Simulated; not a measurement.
**C4H3F7: single points with varied inputs**

Aim: run C4H3F7 under a spread of inputs, and see what each costs and gives.

The runs use an electronic-structure code, Gaussian basis; the settings change from run to run.

1 further run of the same task is left out (it didn't finish).

### Step 1. The molecule

The geometry comes from an earlier relaxation with PBE0-D4 in a triple-zeta def2 set; it is a stationary point, not always the lowest conformer.

SMILES `FC(F)C(F)(F)CC(F)(F)F`, 14 atoms, charge 0, spin multiplicity 1.

Atoms are counted from 1 here; the program's logs count them from 0.

Bond lengths: F1–C2 1.350 Å, C2–F3 1.342 Å, C2–C4 1.536 Å, C2–H12 1.092 Å, C4–F5 1.352 Å, C4–F6 1.352 Å, C4–C7 1.516 Å, C7–C8 1.510 Å, C7–H13 1.091 Å, C7–H14 1.090 Å, C8–F9 1.342 Å, C8–F10 1.336 Å, C8–F11 1.333 Å. Angles: F1–C2–F3 108.5°, F1–C2–C4 108.9°, F1–C2–H12 109.4°, F3–C2–C4 109.0°, F3–C2–H12 109.2°, C4–C2–H12 111.8°, C2–C4–F5 107.1°, C2–C4–F6 108.1°, C2–C4–C7 115.9°, F5–C4–F6 107.5°, F5–C4–C7 110.9°, F6–C4–C7 107.1°, C4–C7–C8 116.9°, C4–C7–H13 107.1°, C4–C7–H14 108.5°, C8–C7–H13 107.8°, C8–C7–H14 107.8°, H13–C7–H14 108.5° and more.

### Step 2. wB97X-V/6-31G*

Set apart from the defaults: unrestricted orbitals, atoms shaken by 0.08 Å, density fitting with cc-pVTZ-jkfit, finite nuclei, high accuracy.

Contents of in.yaml:

```yaml
crystal:
  periodic: [false, false, false]
  atoms:
    - {symbol: F, position_ang: [0.134130, -0.331426, 2.166221]}
    - {symbol: C, position_ang: [0.298237, 0.803307, 1.561429]}
    - {symbol: F, position_ang: [0.255428, 1.820723, 2.207625]}
    - {symbol: C, position_ang: [-0.488684, 0.695951, 0.251215]}
    - {symbol: F, position_ang: [-0.127439, 1.790381, -0.557497]}
    - {symbol: F, position_ang: [-1.825037, 1.087843, 0.716340]}
    - {symbol: C, position_ang: [-0.758970, -0.409685, -0.711957]}
    - {symbol: C, position_ang: [0.537085, -1.004094, -1.114842]}
    - {symbol: F, position_ang: [1.500508, -1.290448, -0.339247]}
    - {symbol: F, position_ang: [0.217131, -2.050949, -1.880164]}
    - {symbol: F, position_ang: [1.023555, -0.250846, -2.108276]}
    - {symbol: H, position_ang: [1.521215, 0.591879, 1.218289]}
    - {symbol: H, position_ang: [-1.322250, -0.180364, -1.353642]}
    - {symbol: H, position_ang: [-1.165213, -1.298683, 0.215011]}
basis:
  gaussian: {orbitals: "6-31G*", fitting: {mean_field: cc-pVTZ-jkfit}, nuclear_model: gaussian}
magnetization: {spin_polarized: true, initial_magnetization: 0}
hamiltonian: {xc: {name: wB97X-V}}
accuracy: high
output: {forces: true}
```

Command:

```console
$ dft run in.yaml --threads 4 --pin off --events-out ev --progress --plain --max-ram 66560MiB --backend cpu
```

The log of the run (excerpt; [...] marks lines left out):

```text
Functional definition: wB97X-V
  name "wB97X-V"
  cite "Mardirossian & Head-Gordon, Phys. Chem. Chem. Phys. 16, 9904 (2014) doi:10.1039/C3CP54374A"
  cite "Becke, J. Chem. Phys. 107, 8554 (1997) doi:10.1063/1.475007"
  cite "Vydrov & Van Voorhis, J. Chem. Phys. 133, 244103 (2010) doi:10.1063/1.3521275"
[...]
      + integral(e_c_pw_opposite_spin*poly(b97_u_opposite, cos0, cos1)) + vv10(b, c)
959 factors; integrals over basis functions are off by at most 1.1e-1 eV
959 factors; integrals over basis functions are off by at most 2.1e-9 eV
[...]
mean field -23202.80853218 eV, -852.6874861290 hartree, gradient 2.7e-8 eV, S^2 0.000000; 0 other end points of the search recorded, 0 dependent functions left out
[...]
reference -23202.80853208 eV, -852.6874861254 hartree; 45, 45 occupied and 126, 126 virtual orbitals, 959 factors
Total energy: -23202.80853208 eV, -852.6874861254 hartree
Atom 0 at     0.134130    -0.331426     2.166221 Å, force    -2.024052    -2.790669     3.134788 eV/Å
Atom 1 at     0.298237     0.803307     1.561429 Å, force     7.873881    -6.938353    -8.517149 eV/Å
Atom 2 at     0.255428     1.820723     2.207625 Å, force    -1.894600     6.391573     4.224865 eV/Å
Atom 3 at    -0.488684     0.695951     0.251215 Å, force    -4.131571     5.435995    -0.508359 eV/Å
Atom 4 at    -0.127439     1.790381    -0.557497 Å, force     0.312992    -0.806538     0.978283 eV/Å
Atom 5 at    -1.825037     1.087843     0.716340 Å, force     1.455883    -0.645283    -0.519261 eV/Å
Atom 6 at    -0.758970    -0.409685    -0.711957 Å, force     9.043420    -7.043185    17.111891 eV/Å
Atom 7 at     0.537085    -1.004094    -1.114842 Å, force    -1.954473     0.229018    -5.890598 eV/Å
Atom 8 at     1.500508    -1.290448    -0.339247 Å, force     1.431182    -0.577557     2.877915 eV/Å
Atom 9 at     0.217131    -2.050949    -1.880164 Å, force    -0.709163    -3.102974     0.462456 eV/Å
Atom 10 at     1.023555    -0.250846    -2.108276 Å, force     1.461981     2.750990    -0.370190 eV/Å
Atom 11 at     1.521215     0.591879     1.218289 Å, force    -2.798129     1.403007     0.289688 eV/Å
Atom 12 at    -1.322250    -0.180364    -1.353642 Å, force    -8.577506     3.276613    -9.856311 eV/Å
Atom 13 at    -1.165213    -1.298683     0.215011 Å, force     0.510155     2.417363    -3.418018 eV/Å
Dipole moment:    -0.034082    -0.157350     0.177311 e Å
```

It took 39 s on 4 threads of AMD EPYC 7R13, shared host; peak memory 1.8 GiB.

Largest force 20.596 eV/Å, dipole 1.15 D, ⟨S²⟩ 0.000.

### Step 3. r2SCAN50/def2-SVP

Set apart from the defaults: a grid of angular degree 11, a point charge of -1.00 e beside it, D4 dispersion, the search for lower states set to off.

Contents of in.yaml:

```yaml
crystal:
  periodic: [false, false, false]
  atoms:
    - {symbol: F, position_ang: [0.011989, -0.341778, 2.217962]}
    - {symbol: C, position_ang: [0.399880, 0.707652, 1.462265]}
    - {symbol: F, position_ang: [0.282289, 1.826487, 2.194243]}
    - {symbol: C, position_ang: [-0.525361, 0.810039, 0.240788]}
    - {symbol: F, position_ang: [-0.058522, 1.819123, -0.528391]}
    - {symbol: F, position_ang: [-1.756012, 1.165296, 0.674004]}
    - {symbol: C, position_ang: [-0.689724, -0.458185, -0.573739]}
    - {symbol: C, position_ang: [0.551837, -1.017765, -1.225869]}
    - {symbol: F, position_ang: [1.492762, -1.342361, -0.325168]}
    - {symbol: F, position_ang: [0.243240, -2.132722, -1.894783]}
    - {symbol: F, position_ang: [1.107608, -0.169263, -2.090493]}
    - {symbol: H, position_ang: [1.444339, 0.577123, 1.170078]}
    - {symbol: H, position_ang: [-1.410910, -0.240522, -1.363183]}
    - {symbol: H, position_ang: [-1.106214, -1.232323, 0.071088]}
basis:
  gaussian: {orbitals: def2-SVP, final_grid: {core_spheres: 5, valence_spheres: 4, degree: 11}, point_charges: [{charge: -1.00, position_ang: [5.528, 0.196, -0.883]}]}
hamiltonian: {xc: {name: r2SCAN50}, dispersion: d4}
scf: {lower_state_search: off}
output: {forces: true}
```

Same command.

The log of the run (excerpt; [...] marks lines left out):

```text
Functional definition: r2SCAN50
  name "r2SCAN50"
  cite "Bursch, Neugebauer, Ehlert & Grimme, J. Chem. Phys. 156, 134105 (2022) doi:10.1063/5.0086040"
  cite "Furness, Kaplan, Ning, Perdew & Sun, J. Phys. Chem. Lett. 11, 8208 (2020) doi:10.1021/acs.jpclett.0c02405"
  cite "Furness, Kaplan, Ning, Perdew & Sun, J. Phys. Chem. Lett. 11, 9248 (2020) doi:10.1021/acs.jpclett.0c03077"
  parent r2scan
[...]
1638 factors; integrals over basis functions are off by at most 1.5e-3 eV
[...]
mean field -23181.76066455 eV, -851.9139912605 hartree, gradient 6.5e-6 eV, S^2 0.000000; 0 other end points of the search recorded, 0 dependent functions left out
[...]
reference -23181.76066751 eV, -851.9139913693 hartree; 45, 45 occupied and 124, 124 virtual orbitals, 1638 factors
Total energy: -23181.87047234 eV, -851.9180266222 hartree
[...]
Atom 6 at    -0.689724    -0.458185    -0.573739 Å, force     0.652938    -0.111071    -0.167419 eV/Å
Atom 7 at     0.551837    -1.017765    -1.225869 Å, force     1.251768    -0.031853    -0.230680 eV/Å
Atom 8 at     1.492762    -1.342361    -0.325168 Å, force    -1.150542     0.325192    -0.756398 eV/Å
Atom 9 at     0.243240    -2.132722    -1.894783 Å, force     0.133372     0.761981     0.444306 eV/Å
Atom 10 at     1.107608    -0.169263    -2.090493 Å, force    -0.744545    -0.686729     0.820278 eV/Å
Atom 11 at     1.444339     0.577123     1.170078 Å, force    -0.110682    -0.041223    -0.054262 eV/Å
Atom 12 at    -1.410910    -0.240522    -1.363183 Å, force    -0.044427     0.013225     0.074801 eV/Å
Atom 13 at    -1.106214    -1.232323     0.071088 Å, force    -0.079979     0.188227     0.112137 eV/Å
Dipole moment:     0.100624    -0.226376    -0.166243 e Å
Checks for a lower state left out: stability, starts, cluster_reference, orbital_swaps, neighbouring_geometries, increment
```

Run time: 2.5 s. Hardware: 4 threads of AMD EPYC 7R13, shared host.

Largest force 1.415 eV/Å, dipole 1.43 D.

### Step 4. PBE0/6-31G*

This run has coordinates scaled by 1.12, density fitting with cc-pVTZ-jkfit, relativity set to none, high accuracy, the search for lower states set to light.

Contents of in.yaml:

```yaml
crystal:
  periodic: [false, false, false]
  atoms:
    - {symbol: F, position_ang: [0.013428, -0.382792, 2.484117]}
    - {symbol: C, position_ang: [0.447865, 0.792571, 1.637737]}
    - {symbol: F, position_ang: [0.316164, 2.045665, 2.457552]}
    - {symbol: C, position_ang: [-0.588404, 0.907244, 0.269682]}
    - {symbol: F, position_ang: [-0.065545, 2.037418, -0.591797]}
    - {symbol: F, position_ang: [-1.966734, 1.305132, 0.754884]}
    - {symbol: C, position_ang: [-0.772491, -0.513167, -0.642588]}
    - {symbol: C, position_ang: [0.618057, -1.139897, -1.372973]}
    - {symbol: F, position_ang: [1.671893, -1.503444, -0.364188]}
    - {symbol: F, position_ang: [0.272429, -2.388649, -2.122157]}
    - {symbol: F, position_ang: [1.240521, -0.189574, -2.341352]}
    - {symbol: H, position_ang: [1.617660, 0.646378, 1.310487]}
    - {symbol: H, position_ang: [-1.580219, -0.269385, -1.526765]}
    - {symbol: H, position_ang: [-1.238960, -1.380202, 0.079619]}
basis:
  gaussian: {orbitals: "6-31G*", fitting: {mean_field: cc-pVTZ-jkfit}}
hamiltonian: {xc: {name: PBE0}, pseudopotentials: {relativity: none}}
accuracy: high
scf: {lower_state_search: light}
output: {forces: true}
```

Launched as before.

The log of the run (excerpt; [...] marks lines left out):

```text
Functional definition: PBE0
  name "PBE0"
  cite "Adamo & Barone, J. Chem. Phys. 110, 6158 (1999) doi:10.1063/1.478522"
  cite "Perdew, Burke & Ernzerhof, Phys. Rev. Lett. 77, 3865 (1996) doi:10.1103/PhysRevLett.77.3865"
  parent pbe
[...]
959 factors; integrals over basis functions are off by at most 1.3e-1 eV
[...]
mean field -23186.93699033 eV, -852.1042177244 hartree, gradient 1.6e-8 eV, S^2 0.000000; 0 other end points of the search recorded, 0 dependent functions left out
[...]
reference -23186.93699177 eV, -852.1042177773 hartree; 45, 45 occupied and 126, 126 virtual orbitals, 959 factors
Total energy: -23186.93699177 eV, -852.1042177773 hartree
Atom 0 at     0.013428    -0.382792     2.484117 Å, force     1.237622     3.832273    -2.836793 eV/Å
Atom 1 at     0.447865     0.792571     1.637737 Å, force    -0.455661     0.329107     1.183650 eV/Å
[...]
Atom 4 at    -0.065545     2.037418    -0.591797 Å, force    -1.684900    -3.762824     2.819261 eV/Å
Atom 5 at    -1.966734     1.305132     0.754884 Å, force     4.509620    -1.344705    -1.688787 eV/Å
Atom 6 at    -0.772491    -0.513167    -0.642588 Å, force    -0.307637    -0.053102    -0.185272 eV/Å
Atom 7 at     0.618057    -1.139897    -1.372973 Å, force     1.204357    -0.460064    -0.724157 eV/Å
Atom 8 at     1.671893    -1.503444    -0.364188 Å, force    -3.558544     1.298101    -3.418341 eV/Å
Atom 9 at     0.272429    -2.388649    -2.122157 Å, force     1.241888     4.389506     2.642467 eV/Å
Atom 10 at     1.240521    -0.189574    -2.341352 Å, force    -2.165540    -3.390048     3.448314 eV/Å
Atom 11 at     1.617660     0.646378     1.310487 Å, force    -3.262516     0.354968     0.970978 eV/Å
Atom 12 at    -1.580219    -0.269385    -1.526765 Å, force     2.247103    -0.590999     2.273564 eV/Å
Atom 13 at    -1.238960    -1.380202     0.079619 Å, force     1.382780     2.322421    -1.807544 eV/Å
Dipole moment:    -0.093872    -0.258493    -0.160751 e Å
```

Wall time 4.5 s (4 threads of AMD EPYC 7R13, shared host).

Largest force 5.298 eV/Å, dipole 1.53 D.

### Step 5. r2SCAN0/6-31++G**

This run has coordinates scaled by 1.25, density fitting with def2-universal-jkfit, D3(BJ) with three-body dispersion, high accuracy.

Contents of in.yaml:

```yaml
crystal:
  periodic: [false, false, false]
  atoms:
    - {symbol: F, position_ang: [0.014986, -0.427223, 2.772452]}
    - {symbol: C, position_ang: [0.499849, 0.884565, 1.827831]}
    - {symbol: F, position_ang: [0.352861, 2.283108, 2.742804]}
    - {symbol: C, position_ang: [-0.656701, 1.012549, 0.300984]}
    - {symbol: F, position_ang: [-0.073153, 2.273904, -0.660488]}
    - {symbol: F, position_ang: [-2.195015, 1.456620, 0.842505]}
    - {symbol: C, position_ang: [-0.862155, -0.572731, -0.717174]}
    - {symbol: C, position_ang: [0.689796, -1.272207, -1.532336]}
    - {symbol: F, position_ang: [1.865952, -1.677951, -0.406460]}
    - {symbol: F, position_ang: [0.304050, -2.665902, -2.368478]}
    - {symbol: F, position_ang: [1.384510, -0.211578, -2.613116]}
    - {symbol: H, position_ang: [1.805424, 0.721404, 1.462597]}
    - {symbol: H, position_ang: [-1.763637, -0.300653, -1.703979]}
    - {symbol: H, position_ang: [-1.382768, -1.540404, 0.088861]}
basis:
  gaussian: {orbitals: "6-31++G**", fitting: {mean_field: def2-universal-jkfit}}
hamiltonian: {xc: {name: r2SCAN0}, dispersion: d3bjatm}
accuracy: high
output: {forces: true}
```

Launched as before.

The log of the run (excerpt; [...] marks lines left out):

```text
Functional definition: r2SCAN0
  name "r2SCAN0"
  cite "Bursch, Neugebauer, Ehlert & Grimme, J. Chem. Phys. 156, 134105 (2022) doi:10.1063/5.0086040"
  cite "Furness, Kaplan, Ning, Perdew & Sun, J. Phys. Chem. Lett. 11, 8208 (2020) doi:10.1021/acs.jpclett.0c02405"
  cite "Furness, Kaplan, Ning, Perdew & Sun, J. Phys. Chem. Lett. 11, 9248 (2020) doi:10.1021/acs.jpclett.0c03077"
  parent r2scan
[...]
893 factors; integrals over basis functions are off by at most 3.4e-1 eV
[...]
mean field -23185.81974876 eV, -852.0631598539 hartree, gradient 2.3e-8 eV, S^2 0.000000; 0 other end points of the search recorded, 0 dependent functions left out
[...]
reference -23185.81975088 eV, -852.0631599317 hartree; 45, 45 occupied and 182, 182 virtual orbitals, 893 factors
Total energy: -23185.91254041 eV, -852.0665698840 hartree
[...]
Atom 4 at    -0.073153     2.273904    -0.660488 Å, force    -2.169447    -4.630290     3.573365 eV/Å
Atom 5 at    -2.195015     1.456620     0.842505 Å, force     5.628640    -1.663377    -2.167642 eV/Å
Atom 6 at    -0.862155    -0.572731    -0.717174 Å, force    -1.697469    -0.512924    -0.311536 eV/Å
Atom 7 at     0.689796    -1.272207    -1.532336 Å, force     1.479311    -0.456739    -0.831536 eV/Å
Atom 8 at     1.865952    -1.677951    -0.406460 Å, force    -4.375314     1.545709    -4.344463 eV/Å
Atom 9 at     0.304050    -2.665902    -2.368478 Å, force     1.601606     5.442040     3.256358 eV/Å
Atom 10 at     1.384510    -0.211578    -2.613116 Å, force    -2.624838    -4.325747     4.253155 eV/Å
Atom 11 at     1.805424     0.721404     1.462597 Å, force    -4.631025     0.534839     1.473852 eV/Å
Atom 12 at    -1.763637    -0.300653    -1.703979 Å, force     3.433391    -0.801893     3.316595 eV/Å
Atom 13 at    -1.382768    -1.540404     0.088861 Å, force     2.152505     3.411290    -2.641151 eV/Å
Dipole moment:    -0.177352    -0.385222    -0.209123 e Å
```

Run time: 14 s. Hardware: 4 threads of AMD EPYC 7R13, shared host.

Largest force 6.610 eV/Å, dipole 2.27 D.

### Step 6. RPBE/pcseg-2

Options: multiplicity 3, the search for lower states set to full.

Contents of in.yaml:

```yaml
crystal:
  periodic: [false, false, false]
  atoms:
    - {symbol: F, position_ang: [0.011989, -0.341778, 2.217962]}
    - {symbol: C, position_ang: [0.399880, 0.707652, 1.462265]}
    - {symbol: F, position_ang: [0.282289, 1.826487, 2.194243]}
    - {symbol: C, position_ang: [-0.525361, 0.810039, 0.240788]}
    - {symbol: F, position_ang: [-0.058522, 1.819123, -0.528391]}
    - {symbol: F, position_ang: [-1.756012, 1.165296, 0.674004]}
    - {symbol: C, position_ang: [-0.689724, -0.458185, -0.573739]}
    - {symbol: C, position_ang: [0.551837, -1.017765, -1.225869]}
    - {symbol: F, position_ang: [1.492762, -1.342361, -0.325168]}
    - {symbol: F, position_ang: [0.243240, -2.132722, -1.894783]}
    - {symbol: F, position_ang: [1.107608, -0.169263, -2.090493]}
    - {symbol: H, position_ang: [1.444339, 0.577123, 1.170078]}
    - {symbol: H, position_ang: [-1.410910, -0.240522, -1.363183]}
    - {symbol: H, position_ang: [-1.106214, -1.232323, 0.071088]}
basis:
  gaussian: {orbitals: pcseg-2}
magnetization: {spin_polarized: true, initial_magnetization: 2}
hamiltonian: {xc: {name: RPBE}}
scf: {lower_state_search: full}
```

Command:

```console
$ dft run in.yaml --threads 4 --pin off --events-out ev --progress --plain --max-ram 66560MiB --backend cuda --devices 0, --max-vram 37GiB
```

The log of the run (excerpt; [...] marks lines left out):

```text
Functional definition: RPBE
  name "RPBE"
  cite "Hammer, Hansen & Nørskov, Phys. Rev. B 59, 7413 (1999) doi:10.1103/PhysRevB.59.7413"
  cite "Perdew, Burke & Ernzerhof, Phys. Rev. Lett. 77, 3865 (1996) doi:10.1103/PhysRevLett.77.3865"
[...]
1881 factors; their error is unknown
[...]
mean field -23214.44487723 eV, -853.1151139224 hartree, gradient 1.1e-5 eV, S^2 2.001323; 16 other end points of the search recorded, 0 dependent functions left out
reference -23214.44492688 eV, -853.1151157469 hartree; 46, 44 occupied and 326, 328 virtual orbitals, 1881 factors
Total energy: -23214.44492688 eV, -853.1151157469 hartree
```

Wall time 42 s (1 × H100 (card shared with other runs) with 4 threads of AMD EPYC 7R13, shared host); peak host memory 1.1 GiB.

⟨S²⟩ 2.001.

### Step 7. PBE0-DH/def2-SVPD

Options: coordinates scaled by 1.05.

Contents of in.yaml:

```yaml
crystal:
  periodic: [false, false, false]
  atoms:
    - {symbol: F, position_ang: [0.012588, -0.358867, 2.328860]}
    - {symbol: C, position_ang: [0.419874, 0.743035, 1.535378]}
    - {symbol: F, position_ang: [0.296403, 1.917811, 2.303955]}
    - {symbol: C, position_ang: [-0.551629, 0.850541, 0.252827]}
    - {symbol: F, position_ang: [-0.061448, 1.910079, -0.554810]}
    - {symbol: F, position_ang: [-1.843813, 1.223561, 0.707704]}
    - {symbol: C, position_ang: [-0.724210, -0.481094, -0.602426]}
    - {symbol: C, position_ang: [0.579429, -1.068654, -1.287162]}
    - {symbol: F, position_ang: [1.567400, -1.409479, -0.341426]}
    - {symbol: F, position_ang: [0.255402, -2.239358, -1.989522]}
    - {symbol: F, position_ang: [1.162989, -0.177726, -2.195018]}
    - {symbol: H, position_ang: [1.516556, 0.605979, 1.228582]}
    - {symbol: H, position_ang: [-1.481455, -0.252548, -1.431342]}
    - {symbol: H, position_ang: [-1.161525, -1.293939, 0.074643]}
basis:
  gaussian: {orbitals: def2-SVPD}
hamiltonian: {xc: {name: PBE0-DH}}
```

Command:

```console
$ dft run in.yaml --threads 4 --pin off --events-out ev --progress --plain --max-ram 66560MiB --backend cpu
```

The log of the run (excerpt; [...] marks lines left out):

```text
Functional definition: PBE0-DH
  name "PBE0-DH"
  cite "Brémond & Adamo, J. Chem. Phys. 135, 024106 (2011) doi:10.1063/1.3604569"
  cite "Perdew, Burke & Ernzerhof, Phys. Rev. Lett. 77, 3865 (1996) doi:10.1103/PhysRevLett.77.3865"
[...]
2592 factors; integrals over basis functions are off by at most 1.0e-3 eV
[...]
mean field -23164.93698575 eV, -851.2957324679 hartree, gradient 9.2e-6 eV, S^2 0.000000; 0 other end points of the search recorded, 0 dependent functions left out
11 core orbitals not correlated: weight in the atoms' cores, before any rotation towards them, 1.000 or more for the frozen orbitals, at most 0.000 for the correlated occupied ones
reference -23164.93701619 eV, -851.2957335868 hartree; 34, 34 occupied and 220, 220 virtual orbitals, 2592 factors
second order -64.47430301 eV of doubles, -0.00000000 eV of singles
Total energy: -23172.99630407 eV, -851.5919069534 hartree
```

It took 11 s on 4 threads of AMD EPYC 7R13, shared host; peak memory 1.3 GiB.

### Step 8. PBE/cc-pVDZ

Options: multiplicity 3, atoms shaken by 0.15 Å, a point charge of 2.00 e beside it, high accuracy.

Contents of in.yaml:

```yaml
crystal:
  periodic: [false, false, false]
  atoms:
    - {symbol: F, position_ang: [0.144423, -0.443309, 2.580610]}
    - {symbol: C, position_ang: [0.676573, 1.006865, 1.544430]}
    - {symbol: F, position_ang: [0.268468, 1.722095, 2.106143]}
    - {symbol: C, position_ang: [-0.553064, 0.948140, 0.242363]}
    - {symbol: F, position_ang: [-0.254352, 1.804159, -0.532112]}
    - {symbol: F, position_ang: [-1.757194, 1.271083, 0.613205]}
    - {symbol: C, position_ang: [-0.674894, -0.354681, -0.709441]}
    - {symbol: C, position_ang: [0.295494, -0.877159, -1.091504]}
    - {symbol: F, position_ang: [1.333061, -1.372462, -0.232812]}
    - {symbol: F, position_ang: [0.387965, -1.961399, -1.953974]}
    - {symbol: F, position_ang: [1.283961, -0.196796, -2.216308]}
    - {symbol: H, position_ang: [1.606282, 0.486462, 1.226521]}
    - {symbol: H, position_ang: [-1.675860, -0.272126, -1.188366]}
    - {symbol: H, position_ang: [-1.151469, -1.028792, 0.093069]}
basis:
  gaussian: {orbitals: cc-pVDZ, point_charges: [{charge: 2.00, position_ang: [6.506, 0.156, -0.222]}]}
magnetization: {spin_polarized: true, initial_magnetization: 2}
hamiltonian: {xc: {name: PBE}}
accuracy: high
```

The command is unchanged.

The log of the run (excerpt; [...] marks lines left out):

```text
Functional definition: PBE
  name "PBE"
  cite "Perdew, Burke & Ernzerhof, Phys. Rev. Lett. 77, 3865 (1996) doi:10.1103/PhysRevLett.77.3865"
  parent pbe
[...]
3945 factors; integrals over basis functions are off by at most 3.4e-9 eV
[...]
mean field -23174.97434976 eV, -851.6645987918 hartree, gradient 2.7e-8 eV, S^2 2.002581; 8 other end points of the search recorded, 0 dependent functions left out
reference -23174.97435238 eV, -851.6645988880 hartree; 46, 44 occupied and 123, 125 virtual orbitals, 3945 factors
Total energy: -23174.97435238 eV, -851.6645988880 hartree
```

It took 25 s on 4 threads of AMD EPYC 7R13, shared host; peak memory 1 GiB.

⟨S²⟩ 2.003.

[end of part 1 of 2]
